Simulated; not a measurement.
# S: a trial structure relaxed

Aim: relax S from this start, structure listed in a database for this formula (Pnnm, No. 58), and see where it ends.

Computed with an electronic-structure code (DFT PBE, scalar-relativistic, plane waves, PAW, unless a step's input says otherwise).

## 1. Starting point

It takes space group Pnnm (No. 58, orthorhombic). Conventional cell: a = 4.811 Å, b = 9.269 Å, c = 14.909 Å, α = 90.00°, β = 90.00°, γ = 90.00°. S (site symmetry 1) is surrounded by 2 S at 2.05 Å. S (site symmetry 2) is surrounded by 2 S at 2.05 Å. S (site symmetry m) has 2 S at 2.05 Å as nearest neighbours.

Coordinates:

```
S
1.0
     4.81074    0.00000    0.00000
     0.00000    9.26908    0.00000
     0.00000    0.00000   14.90887
S
24
Direct
  0.00763 0.31216 0.88806
  0.50000 0.50000 0.27588
  0.22596 0.73139 0.00000
  0.99237 0.68784 0.11194
  0.76671 0.86933 0.85783
  0.49237 0.81216 0.61194
  0.26671 0.63067 0.64217
  0.50000 0.50000 0.72412
  0.50763 0.18784 0.38806
  0.49237 0.81216 0.38806
  0.26671 0.63067 0.35783
  0.73329 0.36933 0.35783
  0.27404 0.23139 0.50000
  0.00000 0.00000 0.22412
  0.00000 0.00000 0.77588
  0.23329 0.13067 0.14217
  0.50763 0.18784 0.61194
  0.99237 0.68784 0.88806
  0.23329 0.13067 0.85783
  0.73329 0.36933 0.64217
  0.72596 0.76861 0.50000
  0.76671 0.86933 0.14217
  0.00763 0.31216 0.11194
  0.77404 0.26861 0.00000
```

## 2. Probe: one point at the start

Contents of input.yaml:

```yaml
crystal:
  lattice:
    - [4.81074221, 0.0, 0.0]
    - [0.0, 9.26907794, 0.0]
    - [0.0, 0.0, 14.90886869]
  atoms:
    - { symbol: S, position: [0.00762547, 0.31215847, 0.88805524] }
    - { symbol: S, position: [0.5, 0.5, 0.27588367] }
    - { symbol: S, position: [0.22595668, 0.73138934, 0.0] }
    - { symbol: S, position: [0.99237453, 0.68784153, 0.11194476] }
    - { symbol: S, position: [0.76670786, 0.86932655, 0.85782697] }
    - { symbol: S, position: [0.49237453, 0.81215847, 0.61194476] }
    - { symbol: S, position: [0.26670786, 0.63067345, 0.64217303] }
    - { symbol: S, position: [0.5, 0.5, 0.72411633] }
    - { symbol: S, position: [0.50762547, 0.18784153, 0.38805524] }
    - { symbol: S, position: [0.49237453, 0.81215847, 0.38805524] }
    - { symbol: S, position: [0.26670786, 0.63067345, 0.35782697] }
    - { symbol: S, position: [0.73329214, 0.36932655, 0.35782697] }
    - { symbol: S, position: [0.27404332, 0.23138934, 0.5] }
    - { symbol: S, position: [0.0, 0.0, 0.22411633] }
    - { symbol: S, position: [0.0, 0.0, 0.77588367] }
    - { symbol: S, position: [0.23329214, 0.13067345, 0.14217303] }
    - { symbol: S, position: [0.50762547, 0.18784153, 0.61194476] }
    - { symbol: S, position: [0.99237453, 0.68784153, 0.88805524] }
    - { symbol: S, position: [0.23329214, 0.13067345, 0.85782697] }
    - { symbol: S, position: [0.73329214, 0.36932655, 0.64217303] }
    - { symbol: S, position: [0.72595668, 0.76861066, 0.5] }
    - { symbol: S, position: [0.76670786, 0.86932655, 0.14217303] }
    - { symbol: S, position: [0.00762547, 0.31215847, 0.11194476] }
    - { symbol: S, position: [0.77404332, 0.26861066, 0.0] }
basis:
  ecutwfc: 420
kpoints:
  mp_grid: { grid: [4, 2, 2] }
hamiltonian:
  xc: pbe
scf:
  occupations: { method: gaussian, width: 0.1 }
  lower_state_search: "off"
output:
  forces: true
  stress: true
  eigenvalues: true
```

Standard output, cut to the lines that bear on the results:

```text
[...]
SCF converged after 7 iterations
Free energy (F): -21648.690686 eV
[...]
E sigma→0 (E₀):  -21648.690686 eV
Fermi energy:    3.216091 eV
[...]
--- Forces (eV/Å), atoms counted from 1 ---
  atom   1  S      0.00926353     0.29067543    -0.17000498
  atom   2  S      0.00000000     0.00000000    -0.32067011
  atom   3  S      0.32122464     0.08421669     0.00000000
  atom   4  S     -0.00926353    -0.29067543     0.17000498
  atom   5  S     -0.29794069     0.05091435     0.08594659
  atom   6  S     -0.00926353     0.29067543     0.17000498
  atom   7  S     -0.29794069    -0.05091435    -0.08594659
  atom   8  S      0.00000000     0.00000000     0.32067011
[...]
--- Stress (GPa, compression-positive) ---
        1.873089       0.000000       0.000000
        0.000000       2.020889       0.000000
        0.000000       0.000000       2.064725
  P = ⅓ Tr σ = 1.9862 GPa (19.862 kbar)
--- Band table (eV; the first three rows and the last of 12) ---
[...]
```

Wall time 21 s (1 thread of an x86-64 CPU, shared host); peak memory 1.1 GiB.

Read-out: pressure 2.0 GPa, largest force 0.34 eV/Å, gap on this mesh 2.23 eV. The gap decides the next run's mesh: 6×4×2 points and a smearing of 0.02 eV.

## 3. Relaxing cell and atoms

input.yaml, as its differences from that of step 2:

```diff
@@ -33,3 +33,3 @@
 kpoints:
-  mp_grid: { grid: [4, 2, 2] }
+  mp_grid: { grid: [6, 4, 2] }
 hamiltonian:
@@ -37,4 +37,3 @@
 scf:
-  occupations: { method: gaussian, width: 0.1 }
-  lower_state_search: "off"
+  occupations: { method: gaussian, width: 0.02 }
 output:
@@ -43 +42,6 @@
   eigenvalues: true
+relax:
+  adjacent_minimum: "off"
+  f_tol: 0.01
+  max_steps: 80
+  cell: { stress_tol: 0.05 }
```

Standard output:

```text
Warning: RAYON_NUM_THREADS=1 ignored (pool sized by the plan → 1); use --threads N
Engine: dft, x86_64-unknown-linux-gnu
Pseudopotentials: kind: paw
Pseudopotential: S, paw, valence charge 6, recommended cutoff 420 eV (normal), S.paw
Functional definition: PBE
  parameter kappa = 0.804
  parameter beta = 0.06672455060314922
  exchange = pbe_x(kappa = kappa, mu = beta*pi^2/3)
  correlation = pbe_c(beta = beta)
Crystal: 24 atoms, lattice volume = 664.804 Å³
Basis set: ecut = 420 eV, 13023 PW (Γ), exchange–correlation on 72×128×200 points (8 copies of the dense FFT grid, shifted against one another)
Bands: 96, of which v1, the nominal top of the filled ones, is band 72 counted from 1 (71 counted from 0)
Symmetry: 8 space group operations
Space group: Pnnm (ITA 58), of the structure as read, at distance tolerance 8.7e-5 Å
k-points: 24 of 48
Non-local potential: S, projectors of the file, l = 0: 2, l = 1: 2, l = 2: 2
PAW form: soft (Blöchl's): semilocal exchange-correlation on the pseudo side does not see the compensation charge
PAW one-centre angular grid: S, 110 points (default); XC on 64 Gauss nodes
Initial density: superposition of atomic densities (neutral atoms: chi_scale 0, normalization atom), corrected by the library's trained network
Initial wavefunctions: pseudopotential atomic-orbital guess
Functional: x = pbe(κ = 0.804, μ = 0.2195149727645171), c = pbe(β = 0.06672455060314922)
SCF iter   1: F=—  HF=-21648.705199 eV  |F-HF|=—  |Δ(HF+E_count)|=         —  Δρ=2.34e-3  dr2=4.53e-2  ethr=1.77e-3  ⟨swp⟩=6.9  Hψ=10204  notcnv=0
preconditioner: auto → Resta (q_TF=auto, 2.114 Å⁻¹)  ε∞=4.1  [insulator: Δε(μ)=2.204 eV  Ē_g=9.803 eV  σ=0.020 eV  W_gap=1.00  n_scr=110 (ndim 8)  ℏωp=17.3 eV  f_vac=0.060  D(μ)=0.00/eV (n_scr^D=0)  ε∞_Penn≈4.1]
SCF iter   2: F=—  HF=-21648.694138 eV  |F-HF|=—  |Δ(HF+E_count)|=   1.11e-2  Δρ=1.19e-3  dr2=7.31e-3  ethr=3.14e-5  ⟨swp⟩=2.1  Hψ=4373  notcnv=0  defer=417
SCF iter   3: F=—  HF=-21648.697099 eV  |F-HF|=—  |Δ(HF+E_count)|=   2.96e-3  Δρ=3.16e-4  dr2=9.84e-4  ethr=5.08e-6  ⟨swp⟩=2.6  Hψ=3510  notcnv=0  defer=417
SCF iter   4: F=—  HF=-21648.697611 eV  |F-HF|=—  |Δ(HF+E_count)|=   5.12e-4  Δρ=7.98e-5  dr2=5.71e-5  ethr=6.83e-7  ⟨swp⟩=2.0  Hψ=2934  notcnv=0  defer=417
SCF iter   5: F=—  HF=-21648.698067 eV  |F-HF|=—  |Δ(HF+E_count)|=   4.57e-4  Δρ=1.71e-5  dr2=3.14e-6  ethr=3.97e-8  ⟨swp⟩=2.0  Hψ=3142  notcnv=0  defer=417
SCF iter   6: F=—  HF=-21648.698071 eV  |F-HF|=—  |Δ(HF+E_count)|=   3.43e-6  Δρ=6.17e-6  dr2=5.21e-7  ethr=2.18e-9  ⟨swp⟩=2.0  Hψ=3301  notcnv=0  defer=417
SCF iter   7: F=-21648.698071 eV  HF=-21648.698071 eV  |F-HF|=9.99e-9  |Δ(HF+E_count)|=   4.18e-7  Δρ=2.34e-6  dr2=9.45e-8  ethr=6.94e-11  ⟨swp⟩=9.2  Hψ=11248  notcnv=0
SCF 1 converged in 7 iterations: F = -21648.698071 eV  dr2 = 9.45e-8
relax step   1: F+E_penalty+E_count = -21648.69807125 eV  Δ(F+E_penalty+E_count) = +0.000e0 eV  max|allowed force component| = 3.195e-1 eV/Å  Δτ_max = 0.0000 Å  P = +1.982 GPa  Ω = 664.804 Å³  (7 SCF iters, dr2 threshold 1.00e-7 eV, accepted)
[... from here on, the SCF cycles and remarks between the steps are left out ...]
relax step   2: F+E_penalty+E_count = -21649.01596180 eV  Δ(F+E_penalty+E_count) = -3.179e-1 eV  max|allowed force component| = 1.270e-1 eV/Å  Δτ_max = 0.1070 Å  P = +0.508 GPa  Ω = 750.858 Å³  energy of the carried Pulay correction = -2.451e-3 eV  (6 SCF iters, dr2 threshold 2.40e-6 eV, accepted)
relax step   3: F+E_penalty+E_count = -21649.05666089 eV  Δ(F+E_penalty+E_count) = -4.070e-2 eV  max|allowed force component| = 6.307e-2 eV/Å  Δτ_max = 0.0408 Å  P = +0.137 GPa  Ω = 785.070 Å³  energy of the carried Pulay correction = -3.345e-3 eV  (6 SCF iters, dr2 threshold 1.12e-6 eV, accepted)
relax step   4: F+E_penalty+E_count = -21649.07342876 eV  Δ(F+E_penalty+E_count) = -1.677e-2 eV  max|allowed force component| = 2.096e-2 eV/Å  Δτ_max = 0.0345 Å  P = -0.025 GPa  Ω = 814.564 Å³  energy of the carried Pulay correction = -4.083e-3 eV  (6 SCF iters, dr2 threshold 2.49e-7 eV, accepted)
relax step   5: F+E_penalty+E_count = -21649.07516078 eV  Δ(F+E_penalty+E_count) = -1.732e-3 eV  max|allowed force component| = 2.470e-2 eV/Å  Δτ_max = 0.0554 Å  P = -0.007 GPa  Ω = 817.000 Å³  energy of the carried Pulay correction = -4.143e-3 eV  (8 SCF iters, dr2 threshold 2.75e-8 eV, accepted)
relax step   6: F+E_penalty+E_count = -21649.07694903 eV  Δ(F+E_penalty+E_count) = -1.788e-3 eV  max|allowed force component| = 1.247e-2 eV/Å  Δτ_max = 0.0247 Å  P = +0.015 GPa  Ω = 821.951 Å³  energy of the carried Pulay correction = -4.264e-3 eV  (7 SCF iters, dr2 threshold 3.81e-8 eV, accepted)
relax step   7: F+E_penalty+E_count = -21649.07762365 eV  Δ(F+E_penalty+E_count) = -6.746e-4 eV  max|allowed force component| = 4.677e-3 eV/Å  Δτ_max = 0.0146 Å  P = -0.002 GPa  Ω = 820.451 Å³  energy of the carried Pulay correction = -4.227e-3 eV  (7 SCF iters, dr2 threshold 9.73e-9 eV, accepted)
relax step   8: F+E_penalty+E_count = -21649.10262243 eV  Δ(F+E_penalty+E_count) = -2.500e-2 eV  max|allowed force component| = 5.021e-3 eV/Å  Δτ_max = 0.0000 Å  P = +0.048 GPa  Ω = 820.451 Å³  stress off target by 7.86e-2 GPa  SCF on the basis re-selected at this cell (its energy is not comparable with the rows above)  (5 SCF iters)
relax step   9: F+E_penalty+E_count = -21649.10765783 eV  Δ(F+E_penalty+E_count) = -5.035e-3 eV  max|allowed force component| = 5.110e-3 eV/Å  Δτ_max = 0.0185 Å  P = +0.020 GPa  Ω = 835.877 Å³  energy of the carried Pulay correction = -3.970e-4 eV  (8 SCF iters, dr2 threshold 1.55e-8 eV, accepted)
relax step  10: F+E_penalty+E_count = -21649.11079360 eV  Δ(F+E_penalty+E_count) = -3.136e-3 eV  max|allowed force component| = 1.323e-2 eV/Å  Δτ_max = 0.0408 Å  P = -0.003 GPa  Ω = 860.874 Å³  energy of the carried Pulay correction = -1.284e-3 eV  (10 SCF iters, accepted)
relax step  11: F+E_penalty+E_count = -21649.11104677 eV  Δ(F+E_penalty+E_count) = -2.532e-4 eV  max|allowed force component| = 4.508e-3 eV/Å  Δτ_max = 0.0038 Å  P = -0.004 GPa  Ω = 864.638 Å³  energy of the carried Pulay correction = -1.450e-3 eV  (6 SCF iters, dr2 threshold 1.09e-8 eV, accepted)
relax step  12: F+E_penalty+E_count = -21649.11093920 eV  Δ(F+E_penalty+E_count) = +1.076e-4 eV  max|allowed force component| = 4.814e-3 eV/Å  Δτ_max = 0.0072 Å  P = -0.007 GPa  Ω = 867.900 Å³  energy of the carried Pulay correction = -1.601e-3 eV  (9 SCF iters, accepted)
relax step  13: F+E_penalty+E_count = -21649.11076945 eV  Δ(F+E_penalty+E_count) = +1.697e-4 eV  max|allowed force component| = 1.050e-2 eV/Å  Δτ_max = 0.0078 Å  P = -0.009 GPa  Ω = 869.574 Å³  energy of the carried Pulay correction = -1.681e-3 eV  (9 SCF iters, rejected (line search))
relax step  14: F+E_penalty+E_count = -21649.11098340 eV  Δ(F+E_penalty+E_count) = -4.420e-5 eV  max|allowed force component| = 2.524e-3 eV/Å  Δτ_max = 0.0030 Å  P = +0.000 GPa  Ω = 867.805 Å³  energy of the carried Pulay correction = -1.596e-3 eV  (8 SCF iters, accepted)
relax step  15: F+E_penalty+E_count = -21649.11267106 eV  Δ(F+E_penalty+E_count) = -1.688e-3 eV  max|allowed force component| = 2.626e-3 eV/Å  Δτ_max = 0.0000 Å  P = -0.000 GPa  Ω = 867.805 Å³  stress off target by 3.98e-3 GPa  SCF on the basis re-selected at this cell (its energy is not comparable with the rows above)  (5 SCF iters)
basis re-selected at this cell: Δ(F+E_penalty+E_count) = -1.688e-3 eV, ΔP = -0.001 GPa vs the last step (what re-selecting the basis moved, of the pressure what is left beyond the Pulay correction that the steps carried, after the strain that the cell walked since its last selection, with what the two solves' SCF thresholds leave and, on support functions, any second-order correction that the steps lacked; it is no measure of the basis error at this ecutwfc). The dense FFT grid was sized anew with the basis: this SCF ran on 40×72×108 points, the steps before it on 36×72×108, so part of this shift can come from that change (see relax.cell in the input reference). This SCF's stress stands 3.98e-3 GPa from its target on what of the cell is left free (relax.cell.stress_tol is 5.00e-2 GPa) and its largest allowed force component is 2.63e-3 eV/Å (relax.f_tol is 1.00e-2 eV/Å): within both
SCF converged after 5 iterations
Free energy (F): -21649.112671 eV
Harris-Foulkes:  -21649.112671 eV  (|F-HF|=3.06e-10)
Internal energy: -21649.112671 eV  (E = F + TS)
E sigma→0 (E₀):  -21649.112671 eV
Fermi energy:    1.324566 eV
--- Per-component energies (eV) ---
  E_band       = -832.163600
  E_kinetic    = 2535.691248
  E_local      = -6320.708029  (includes V_loc(G=0)·N_el)
  E_nonlocal   = 694.926242
  E_hartree    = 2224.153110
  E_xc         = -2310.798957
  E_vxc        = -2070.441341  (∫ρ·V_xc dr)
  E_paw        = -14406.502927  (= ΣΔE_a)
  E_vpaw       = -119.938002  (= ΣTr[D̂ρ^β])
  E_aug_tail   = 0.000039  (compensation charges beyond the density's cutoff)
  E_ewald      = -4065.873396
  E_smearing   = -0.000000  (= −TS)
  E_closure    = 0.000000  (closes the sum)
  Σ components = -21649.112671   (vs F -21649.112671, Δ=0.00e0)
--- Forces (eV/Å), atoms counted from 1 ---
  atom   1  S     -0.00077171    -0.00105148     0.00012931
  atom   2  S      0.00000000     0.00000000    -0.00137840
  atom   3  S     -0.00167568    -0.00262642     0.00000000
  atom   4  S      0.00077171     0.00105148    -0.00012931
  atom   5  S      0.00068461    -0.00001027    -0.00081239
  atom   6  S      0.00077171    -0.00105148    -0.00012931
  atom   7  S      0.00068461     0.00001027     0.00081239
  atom   8  S      0.00000000     0.00000000     0.00137840
  atom   9  S     -0.00077171     0.00105148     0.00012931
  atom  10  S      0.00077171    -0.00105148     0.00012931
  atom  11  S      0.00068461     0.00001027    -0.00081239
  atom  12  S     -0.00068461    -0.00001027    -0.00081239
  atom  13  S      0.00167568    -0.00262642     0.00000000
  atom  14  S     -0.00000000     0.00000000     0.00137840
  atom  15  S      0.00000000     0.00000000    -0.00137840
  atom  16  S     -0.00068461     0.00001027     0.00081239
  atom  17  S     -0.00077171     0.00105148    -0.00012931
  atom  18  S      0.00077171     0.00105148     0.00012931
  atom  19  S     -0.00068461     0.00001027    -0.00081239
  atom  20  S     -0.00068461    -0.00001027     0.00081239
  atom  21  S     -0.00167568     0.00262642     0.00000000
  atom  22  S      0.00068461    -0.00001027     0.00081239
  atom  23  S     -0.00077171    -0.00105148    -0.00012931
  atom  24  S      0.00167568     0.00262642     0.00000000
  max |Σ_I F_I| component: 4.34e-19 eV/Å
--- Stress (GPa, compression-positive) ---
        0.000940       0.000000       0.000000
        0.000000      -0.003975       0.000000
        0.000000       0.000000       0.002266
  P = ⅓ Tr σ = -0.0003 GPa (-0.003 kbar)
--- Band table (eV; the first three rows and the last of 24) ---
  k-point 0: bands = ["-15.7477", "-15.7304", "-15.3759", "-15.3589", "-15.3539", "-15.3529", "-14.3433", "-14.3358", "-14.3346", "-14.3206", "-12.8519", "-12.8192", "-12.7963", "-12.7886", "-10.9852", "-10.9658", "-10.9577", "-10.9474", "-9.1217", "-9.1133", "-9.1033", "-9.0798", "-8.1455", "-8.1110", "-5.8423", "-5.8286", "-5.2567", "-5.1910", "-5.1856", "-5.1385", "-4.2300", "-4.1936", "-4.1599", "-4.1447", "-4.1238", "-4.0926", "-3.8960", "-3.6747", "-3.5960", "-3.4869", "-3.4486", "-3.4477", "-3.4085", "-3.3488", "-3.3339", "-3.3261", "-3.3121", "-3.0968", "-1.6779", "-1.5765", "-1.5175", "-1.5046", "-1.4566", "-1.4314", "-1.4122", "-1.2326", "-1.2264", "-1.1913", "-1.1198", "-1.0077", "-0.5321", "-0.4735", "-0.4167", "-0.3781", "-0.3573", "-0.3077", "-0.3047", "-0.1205", "-0.0700", "-0.0253", "0.0359", "0.0451", "2.5492", "2.5499", "2.7552", "2.7662", "2.8156", "2.8598", "2.9327", "3.1860", "3.5365", "3.7644", "3.8210", "3.8524", "4.0293", "4.1740", "4.1776", "4.2054", "4.2766", "4.4214", "4.5233", "4.5625", "4.6393", "4.7193", "4.8630", "4.9009"]
[... 3 lines left out ...]
--- Relaxed structure (13 steps of the walk, 12 accepted, 2 SCFs on fresh bases) ---
  F+E_penalty+E_count = -21649.11267106 eV   max|allowed force component| = 2.626e-3 eV/Å   (the final SCF, on the basis selected at the relaxed cell)
  cell:  # Å, volume = 867.8054 Å³
    - [5.5578962898957, 0.0, 0.0]
    - [0.0, 9.764900948864211, 0.0]
    - [0.0, 0.0, 15.989837526476013]
  atoms:
    - { symbol: S, position: [-0.016619450755836013, 0.2997181015767704, 0.894252667639343] }
    - { symbol: S, position: [0.5, 0.5, 0.2884847079279575] }
    - { symbol: S, position: [0.21566345028832876, 0.7474498005961342, 4.166362368392106e-21] }
    - { symbol: S, position: [1.016619450755836, 0.7002818984232295, 0.10574733236065693] }
    - { symbol: S, position: [0.8057131449772263, 0.868390418075298, 0.864493093293094] }
    - { symbol: S, position: [0.516619450755836, 0.7997181015767704, 0.6057473323606567] }
    - { symbol: S, position: [0.3057131449772265, 0.631609581924702, 0.6355069067069058] }
    - { symbol: S, position: [0.5, 0.5, 0.7115152920720424] }
    - { symbol: S, position: [0.483380549244164, 0.20028189842322963, 0.394252667639343] }
    - { symbol: S, position: [0.516619450755836, 0.7997181015767704, 0.394252667639343] }
    - { symbol: S, position: [0.3057131449772265, 0.631609581924702, 0.3644930932930944] }
    - { symbol: S, position: [0.6942868550227735, 0.368390418075298, 0.3644930932930944] }
    - { symbol: S, position: [0.28433654971167116, 0.24744980059613425, 0.4999999999999999] }
    - { symbol: S, position: [1.6715021844001115e-19, 2.488654291852032e-19, 0.2115152920720425] }
    - { symbol: S, position: [1.6715021844001108e-19, 2.488654291852032e-19, 0.7884847079279573] }
    - { symbol: S, position: [0.19428685502277354, 0.13160958192470198, 0.13550690670690557] }
    - { symbol: S, position: [0.483380549244164, 0.20028189842322963, 0.6057473323606567] }
    - { symbol: S, position: [1.016619450755836, 0.7002818984232295, 0.894252667639343] }
    - { symbol: S, position: [0.19428685502277354, 0.13160958192470198, 0.864493093293094] }
    - { symbol: S, position: [0.6942868550227735, 0.368390418075298, 0.6355069067069058] }
    - { symbol: S, position: [0.7156634502883287, 0.7525501994038658, 0.4999999999999999] }
    - { symbol: S, position: [0.8057131449772263, 0.868390418075298, 0.13550690670690557] }
    - { symbol: S, position: [-0.016619450755836013, 0.2997181015767704, 0.10574733236065693] }
    - { symbol: S, position: [0.7843365497116712, 0.25255019940386575, 4.166362368392106e-21] }
```

Wall time 15 min (1 thread of an x86-64 CPU, shared host); peak memory 1.8 GiB.

Relaxation path:

```
step  E - E(step 1) (eV/cell)  largest force component (eV/Å)  pressure (GPa)  volume (Å³)
   1                   0.0000                          0.3195            1.98       664.80
   2                  -0.3179                          0.1270            0.51       750.86
   3                  -0.3586                          0.0631            0.14       785.07
   4                  -0.3754                          0.0210           -0.02       814.56
   5                  -0.3771                          0.0247           -0.01       817.00
   6                  -0.3789                          0.0125            0.02       821.95
   7                  -0.3796                          0.0047            0.00       820.45
   8                  -0.4046                          0.0050            0.05       820.45
   9                  -0.4096                          0.0051            0.02       835.88
  10                  -0.4127                          0.0132            0.00       860.87
  11                  -0.4130                          0.0045            0.00       864.64
  12                  -0.4129                          0.0048           -0.01       867.90
  13                  -0.4127                          0.0105           -0.01       869.57
  14                  -0.4129                          0.0025            0.00       867.81
  15                  -0.4146                          0.0026            0.00       867.81
```

Step 1 is the start. Steps 8, 15 each repeat the geometry before them on a plane-wave basis chosen anew, so the energy can jump there without any move.

|  | before | after | change |
| --- | --- | --- | --- |
| a (Å) | 4.811 | 5.558 | +15.5 % |
| b (Å) | 9.269 | 9.765 | +5.3 % |
| c (Å) | 14.909 | 15.990 | +7.3 % |
| volume (Å³/atom) | 27.70 | 36.16 | +30.5 % |
| shortest distance (Å) | 2.052 | 2.072 | +1.0 % |
| space group (0.01 Å) | Pnnm | Pnnm | same |

The end holds layers, chains or molecules that no bond joins, and this functional has no dispersion term, so the space between them comes out too large.

Forces and stress were held to the start's 8 operations: a distortion of lower symmetry was not tested.

(Continued in part 2 of 2.)
